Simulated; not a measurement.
# ZrSnTe: the cost of one run

Method: DFT PBE, scalar-relativistic, plane waves, PAW.

1 further run of the same task is left out (it didn't finish). Runs told in other sessions of the task aren't counted.

## 1. The structure to begin with

It takes space group P4/nmm (No. 129, tetragonal). The conventional cell has a = 4.104 Å, b = 4.104 Å, c = 8.800 Å, α = 90.00°, β = 90.00°, γ = 90.00°. Around Zr (site symmetry 4mm) lie 5 Te at 3.08 to 3.12 Å and 4 Sn at 3.10 Å. Around Sn (site symmetry -4m2) lie 4 Sn at 2.90 Å and 4 Zr at 3.10 Å. Te (site symmetry 4mm) is surrounded by 5 Zr at 3.08 to 3.12 Å.

As a file:

```cif
data_structure
_symmetry_space_group_name_H-M 'P 1'
_symmetry_Int_Tables_number 1
_cell_length_a 4.1039
_cell_length_b 4.1039
_cell_length_c 8.8001
_cell_angle_alpha 90.000
_cell_angle_beta 90.000
_cell_angle_gamma 90.000
_cell_volume 148.21
loop_
_atom_site_label
_atom_site_type_symbol
_atom_site_fract_x
_atom_site_fract_y
_atom_site_fract_z
_atom_site_occupancy
Zr1 Zr 0.50000 0.00000 0.26431 1
Zr2 Zr 0.00000 0.50000 0.73569 1
Sn1 Sn 0.00000 0.00000 0.00000 1
Sn2 Sn 0.50000 0.50000 0.00000 1
Te1 Te 0.50000 0.00000 0.61896 1
Te2 Te 0.00000 0.50000 0.38104 1
```

At a tolerance of 0.05 Å it has space group P4/nmm (No. 129); it has 24.70 Å³/atom, an uncorrected energy of -0.68 eV/atom over the elements.

## 2. Bands, states and charges

Input file input.yaml:

```yaml
crystal:
  lattice:
    - [4.1038691332, 0.0, 0.0]
    - [0.0, 4.1038691332, 0.0]
    - [0.0, 0.0, 8.8001201026]
  atoms:
    - { symbol: Zr, position: [0.5, 0.0, 0.2643106202] }
    - { symbol: Zr, position: [0.0, 0.5, 0.7356893798] }
    - { symbol: Sn, position: [0.0, 0.0, 0.0] }
    - { symbol: Sn, position: [0.5, 0.5, 0.0] }
    - { symbol: Te, position: [0.5, 0.0, 0.6189642821] }
    - { symbol: Te, position: [0.0, 0.5, 0.3810357179] }
basis:
  ecutwfc: 420
kpoints:
  mp_grid: { grid: [10, 10, 4] }
  band_path:
    path:
      - [[0.0, 0.0, 0.0], [0.0, 0.5, 0.0], [0.5, 0.5, 0.0], [0.0, 0.0, 0.0], [0.0, 0.0, 0.5], [0.0, 0.5, 0.5], [0.5, 0.5, 0.5], [0.0, 0.0, 0.5]]
      - [[0.0, 0.5, 0.0], [0.0, 0.5, 0.5]]
      - [[0.5, 0.5, 0.0], [0.5, 0.5, 0.5]]
    npoints: 14
hamiltonian:
  xc: pbe
scf:
  occupations: { method: gaussian, width: 0.1 }
  n_extra_bands: 15
output:
  forces: true
  stress: true
  eigenvalues: true
  populations: true
  dos: { projected: true, de: 0.02, nscf_kmesh: { grid: [12, 12, 5] } }
  bader: true
  write_density: true
  write_potential: true
  elf: true
  volumetric_format: npy
```

Started as:

```console
$ dft run input.yaml --threads 1 --pin off --max-ram 2560MiB --backend cpu --events-out ev --progress --plain --runs-dir out
```

What time and memory should one allow on 1 thread of Arm Neoverse V1, shared host?

About 2.5 min, with a peak of 0.89 GiB.
